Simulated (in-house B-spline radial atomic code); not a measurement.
**Mt⁹²⁺: binding energies from hole states**

Aim: binding energies of the shells of Mt⁹²⁺, from runs with electrons taken out, set against the orbital energies of the parent.

Program: in-house B-spline radial atomic code version 1. Level of theory: Dirac-Hartree-Fock, average of configuration, Fermi nucleus, basis-set limit. These are calculated values, not measurements, unless marked.

**1. The system**

```
element       : meitnerium (Z = 109)
charge        : +92
electrons     : 17
configuration : [Ne] 3s2 3p5
Hamiltonian   : Dirac-Coulomb
nucleus       : Fermi, rms radius 6.020 fm
```

Outer shells as boxes (Hund's rule):

[Ne] 3s2 3p5
```
[Ne] core
3s [↑↓]
3p [↑↓][↑↓][↑ ]
```

The boxes draw the filling by Hund's rule, which heavy ions in jj coupling don't follow; these runs average over all states of the configuration.

The run's settings:

```ini
Z = 109
electrons = 17.0
configuration = [Ne] 3s2 3p5
hamiltonian = dirac
method = hf
spin_polarised = False
nucleus = fermi
rms_radius = 6.019619753085271
mass_number = 277
atomic_mass = 277.153525
speed_of_light = 137.035999084
```

The reference is known from an earlier run: -31807.874290 hartree in all. Up to eight levels, counted from the top:

| orbital | occupation | energy (eV) | <r> (bohr) |
| --- | --- | --- | --- |
| 1s1/2 | 2 | -188258.7 | 0.01034 |
| 2s1/2 | 2 | -45190.8 | 0.04211 |
| 2p1/2 | 2 | -44229.1 | 0.03299 |
| 2p3/2 | 4 | -34773.1 | 0.04548 |
| 3s1/2 | 2 | -17710.0 | 0.1066 |
| 3p1/2 | 1.66667 | -17330.4 | 0.09835 |
| 3p3/2 | 3.33333 | -14764.7 | 0.1175 |

**2. The 1s hole**

Settings: those of step 1 with these lines changed.

```diff
@@ -1,4 +1,4 @@
 Z = 109
-electrons = 17.0
-configuration = [Ne] 3s2 3p5
+electrons = 16.0
+configuration = 1s1 2s2 2p6 3s2 3p5
 hamiltonian = dirac
```

The program writes no log. Results of the run, from its result record (rounded, main fields):

```text
{
  "status": "converged",
  "iterations": 7,
  "energy [hartree]": {"total": -24891.3125443, "kinetic": 36830.0487472, "nuclear": -63421.1459994, "coulomb": 1888.86094026, "exact_exchange": -189.076232339},
  "breit [hartree]": {"gaunt": 27.87608, "retardation": -3.172451, "frequency_dependence": -1.065648},
  "qed [hartree]": {"self_energy": 47.26562, "uehling": -15.72703, "wichmann_kroll": 0.9759494},
  "recoil [hartree]": 0.03536762,
  "total_with_corrections [hartree]": -24835.1246662,
  "orbitals [hartree, bohr; first row names the columns]": [
    ["name", "occ", "eps", "<r>"],
    ["1s1/2", 1.0, -7009.5218, 0.010322],
    ["2s1/2", 2.0, -1689.8793, 0.041748],
    ["2p1/2", 2.0, -1663.5191, 0.032527],
    ["2p3/2", 4.0, -1303.5861, 0.045039],
    ["3s1/2", 2.0, -663.70167, 0.10563],
    ["3p1/2", 1.6667, -651.83399, 0.097071],
    ["3p3/2", 3.3333, -554.12155, 0.11629]
  ],
  "sum_r [bohr^k]": {"-1": 582.264, "1": 1.099716, "2": 0.1139621},
  "energy_minus_base [hartree]": 6916.56175,
  "energy_minus_base_with_corrections [hartree]": 6866.54732
}
```

Wall time 0.14 s (1 thread, shared host).

energy_minus_base is the energy less that of the reference run.

**3. The 2s hole**

Settings: those of step 2 with these lines changed.

```diff
@@ -2,3 +2,3 @@
 electrons = 16.0
-configuration = 1s1 2s2 2p6 3s2 3p5
+configuration = 1s2 2s1 2p6 3s2 3p5
 hamiltonian = dirac
```

Results of the run:

```text
{
  "status": "converged",
  "iterations": 7,
  "energy [hartree]": {"total": -30147.516597, "kinetic": 44851.2449573, "nuclear": -76847.3929341, "coulomb": 2102.42263691, "exact_exchange": -253.791257075},
  "breit [hartree]": {"gaunt": 58.94998, "retardation": -5.144431, "frequency_dependence": -2.112192},
  "qed [hartree]": {"self_energy": 68.56693, "uehling": -23.27731, "wichmann_kroll": 1.455202},
  "recoil [hartree]": 0.03625821,
  "total_with_corrections [hartree]": -30049.0421549,
  "orbitals [hartree, bohr; first row names the columns]": [
    ["name", "occ", "eps", "<r>"],
    ["1s1/2", 2.0, -6947.3874, 0.010338],
    ["2s1/2", 1.0, -1681.8107, 0.042062],
    ["2p1/2", 2.0, -1646.8259, 0.032845],
    ["2p3/2", 4.0, -1295.9188, 0.045278],
    ["3s1/2", 2.0, -661.15445, 0.10595],
    ["3p1/2", 1.6667, -648.50804, 0.097597],
    ["3p3/2", 3.3333, -552.54517, 0.11663]
  ],
  "sum_r [bohr^k]": {"-1": 705.6347, "1": 1.072871, "2": 0.1128412},
  "energy_minus_base [hartree]": 1660.35769,
  "energy_minus_base_with_corrections [hartree]": 1652.62983
}
```

Run time: 0.14 s. Hardware: 1 thread, shared host.

**4. The 2p1/2 hole**

In configurations, a minus sign after the shell means j = l − 1/2 and a plus sign j = l + 1/2; the count of electrons follows.

Settings: those of step 3 with these lines changed.

```diff
@@ -2,3 +2,3 @@
 electrons = 16.0
-configuration = 1s2 2s1 2p6 3s2 3p5
+configuration = 1s2 2s2 2p-1 2p+4 3s2 3p5
 hamiltonian = dirac
```

Results of the run:

```text
{
  "status": "converged",
  "iterations": 7,
  "energy [hartree]": {"total": -30183.0310562, "kinetic": 44884.5270965, "nuclear": -76875.8940393, "coulomb": 2063.48662814, "exact_exchange": -255.15074157},
  "breit [hartree]": {"gaunt": 56.05068, "retardation": -5.047448, "frequency_dependence": -2.160537},
  "qed [hartree]": {"self_energy": 72.55574, "uehling": -24.6317, "wichmann_kroll": 1.524174},
  "recoil [hartree]": 0.0406024,
  "total_with_corrections [hartree]": -30084.6995499,
  "orbitals [hartree, bohr; first row names the columns]": [
    ["name", "occ", "eps", "<r>"],
    ["1s1/2", 2.0, -6956.2622, 0.010328],
    ["2s1/2", 2.0, -1682.1745, 0.041936],
    ["2p1/2", 1.0, -1652.5021, 0.032938],
    ["2p3/2", 4.0, -1299.1927, 0.0452],
    ["3s1/2", 2.0, -662.04356, 0.10589],
    ["3p1/2", 1.6667, -648.50824, 0.09747],
    ["3p3/2", 3.3333, -553.08433, 0.11652]
  ],
  "sum_r [bohr^k]": {"-1": 705.9398, "1": 1.080913, "2": 0.1133806},
  "energy_minus_base [hartree]": 1624.84323,
  "energy_minus_base_with_corrections [hartree]": 1616.97244
}
```

It took 0.14 s on 1 thread, shared host.

**5. The 2p3/2 hole**

Settings: those of step 4 with these lines changed.

```diff
@@ -2,3 +2,3 @@
 electrons = 16.0
-configuration = 1s2 2s2 2p-1 2p+4 3s2 3p5
+configuration = 1s2 2s2 2p-2 2p+3 3s2 3p5
 hamiltonian = dirac
```

Results of the run:

```text
{
  "status": "converged",
  "iterations": 7,
  "energy [hartree]": {"total": -30530.2960099, "kinetic": 46422.4040667, "nuclear": -78810.2119299, "coulomb": 2121.06479518, "exact_exchange": -263.552941889},
  "breit [hartree]": {"gaunt": 59.64155, "retardation": -5.004934, "frequency_dependence": -1.584421},
  "qed [hartree]": {"self_energy": 73.09772, "uehling": -25.084, "wichmann_kroll": 1.558142},
  "recoil [hartree]": 0.03802151,
  "total_with_corrections [hartree]": -30427.6339275,
  "orbitals [hartree, bohr; first row names the columns]": [
    ["name", "occ", "eps", "<r>"],
    ["1s1/2", 2.0, -6943.9615, 0.010335],
    ["2s1/2", 2.0, -1678.7547, 0.041994],
    ["2p1/2", 2.0, -1646.6664, 0.032872],
    ["2p3/2", 3.0, -1296.6377, 0.04555],
    ["3s1/2", 2.0, -661.3255, 0.10601],
    ["3p1/2", 1.6667, -648.28625, 0.097631],
    ["3p3/2", 3.3333, -552.29338, 0.11645]
  ],
  "sum_r [bohr^k]": {"-1": 723.6949, "1": 1.069942, "2": 0.1125781},
  "energy_minus_base [hartree]": 1277.57828,
  "energy_minus_base_with_corrections [hartree]": 1274.03806
}
```

Wall time 0.14 s (1 thread, shared host).

**6. The 3s hole**

Settings: those of step 5 with these lines changed.

```diff
@@ -2,3 +2,3 @@
 electrons = 16.0
-configuration = 1s2 2s2 2p-2 2p+3 3s2 3p5
+configuration = 1s2 2s2 2p6 3s1 3p5
 hamiltonian = dirac
```

Results of the run:

```text
{
  "status": "converged",
  "iterations": 7,
  "energy [hartree]": {"total": -31157.0878355, "kinetic": 46733.6875449, "nuclear": -79850.8010059, "coulomb": 2237.32437974, "exact_exchange": -277.298754162},
  "breit [hartree]": {"gaunt": 62.47961, "retardation": -5.438593, "frequency_dependence": -2.072292},
  "qed [hartree]": {"self_energy": 72.28745, "uehling": -24.5731, "wichmann_kroll": 1.529946},
  "recoil [hartree]": 0.03768332,
  "total_with_corrections [hartree]": -31052.837135,
  "orbitals [hartree, bohr; first row names the columns]": [
    ["name", "occ", "eps", "<r>"],
    ["1s1/2", 2.0, -6931.1813, 0.010338],
    ["2s1/2", 2.0, -1671.0244, 0.042108],
    ["2p1/2", 2.0, -1636.5663, 0.032961],
    ["2p3/2", 4.0, -1288.3564, 0.045427],
    ["3s1/2", 1.0, -659.21162, 0.1063],
    ["3p1/2", 1.6667, -644.71681, 0.098031],
    ["3p3/2", 3.3333, -549.7059, 0.11715]
  ],
  "sum_r [bohr^k]": {"-1": 733.2263, "1": 1.012693, "2": 0.1027979},
  "energy_minus_base [hartree]": 650.786455,
  "energy_minus_base_with_corrections [hartree]": 648.834852
}
```

It took 0.14 s on 1 thread, shared host.

**7. The 3p hole**

Settings: those of step 6 with these lines changed.

```diff
@@ -2,3 +2,3 @@
 electrons = 16.0
-configuration = 1s2 2s2 2p6 3s1 3p5
+configuration = 1s2 2s2 2p6 3s2 3p4
 hamiltonian = dirac
```

Results of the run:

```text
{
  "status": "converged",
  "iterations": 7,
  "energy [hartree]": {"total": -31233.8959446, "kinetic": 47026.8357869, "nuclear": -80222.0295098, "coulomb": 2242.92996358, "exact_exchange": -281.632185313},
  "breit [hartree]": {"gaunt": 62.36292, "retardation": -5.398481, "frequency_dependence": -1.984757},
  "qed [hartree]": {"self_energy": 73.3603, "uehling": -25.00988, "wichmann_kroll": 1.553606},
  "recoil [hartree]": 0.03857972,
  "total_with_corrections [hartree]": -31128.9736527,
  "orbitals [hartree, bohr; first row names the columns]": [
    ["name", "occ", "eps", "<r>"],
    ["1s1/2", 2.0, -6930.9752, 0.010337],
    ["2s1/2", 2.0, -1671.2088, 0.042078],
    ["2p1/2", 2.0, -1636.2123, 0.032965],
    ["2p3/2", 4.0, -1288.0919, 0.04543],
    ["3s1/2", 2.0, -658.18319, 0.10636],
    ["3p1/2", 1.3333, -644.99328, 0.098054],
    ["3p3/2", 2.6667, -550.15523, 0.11711]
  ],
  "sum_r [bohr^k]": {"-1": 736.6454, "1": 1.008216, "2": 0.101444},
  "energy_minus_base [hartree]": 573.978346,
  "energy_minus_base_with_corrections [hartree]": 572.698334
}
```

It took 0.14 s on 1 thread, shared host.

Radial density 4πr²n(r) and radial functions P(r) = rR(r):

| r (bohr) | 4πr²n | 3s1/2 | 3p3/2 |
| --- | --- | --- | --- |
| 0.000803 | 48.36 | 0.8980 | 0.0161 |
| 0.00112 | 68.55 | 1.0511 | 0.0291 |
| 0.00155 | 93.44 | 1.1989 | 0.0516 |
| 0.00215 | 122.7 | 1.3262 | 0.0909 |
| 0.00299 | 153.1 | 1.3990 | 0.1588 |
| 0.00414 | 177.7 | 1.3667 | 0.2704 |
| 0.00575 | 188.9 | 1.1633 | 0.4509 |
| 0.00799 | 181.3 | 0.7186 | 0.7248 |
| 0.0111 | 161.8 | -0.0018 | 1.1039 |
| 0.0154 | 152.8 | -0.9215 | 1.5520 |
| 0.0214 | 172.4 | -1.7730 | 1.9356 |
| 0.0297 | 195.2 | -2.0364 | 1.9626 |
| 0.0412 | 166.0 | -1.1758 | 1.2573 |
| 0.0572 | 97.53 | 0.8171 | -0.3421 |
| 0.0794 | 71.26 | 2.8579 | -2.2636 |
| 0.110 | 67.23 | 3.3621 | -3.2124 |
| 0.153 | 29.62 | 2.0991 | -2.4510 |
| 0.213 | 3.810 | 0.6497 | -0.9741 |
| 0.295 | 0.1050 | 0.0854 | -0.1758 |
| 0.410 | 0.0003319 | 0.0034 | -0.0105 |

Clear maxima of the radial density (full grid of the record): 0.0057, 0.030 bohr.

X-ray form factor of the spherical density:

| sinθ/λ (1/Å) | f (electrons) |
| --- | --- |
| 0 | 16.000 |
| 0.1 | 15.993 |
| 0.2 | 15.970 |
| 0.3 | 15.933 |
| 0.4 | 15.881 |
| 0.6 | 15.735 |
| 0.8 | 15.534 |
| 1 | 15.282 |
| 1.4 | 14.647 |
| 1.8 | 13.873 |
| 2.5 | 12.338 |
| 4 | 9.214 |
| 6 | 6.653 |

**8. What the holes cost**

| hole | ΔSCF (eV) | with Breit, QED, recoil (eV) | −ε of the parent (eV) | −ε less ΔSCF (eV) |
| --- | --- | --- | --- | --- |
| 1s | 188209.2 | 186848.3 | 188258.7 | 49.47 |
| 2s | 45180.6 | 44970.3 | 45190.8 | 10.22 |
| 2p1/2 | 44214.2 | 44000.1 | 44229.1 | 14.86 |
| 2p3/2 | 34764.7 | 34668.3 | 34773.1 | 8.40 |
| 3s | 17708.8 | 17655.7 | 17710.0 | 1.22 |
| 3p | 15618.7 | 15583.9 | - | - |

What this shows: Koopmans' values overshoot, as they freeze the orbitals; relaxation lowers the cost by 49.5 eV for 1s and 1.22 eV for 3s. The spin-orbit splitting of the 2p hole is 9331.72 eV with those corrections. Two partly filled shells share a symmetry and can mix in the average, which may lower the energy, in these hole states: 2p1/2; 2p3/2. A dash stands where an open shell is averaged over j, so that no single parent level belongs to the hole. Values are for the free ion, measured from the vacuum level.
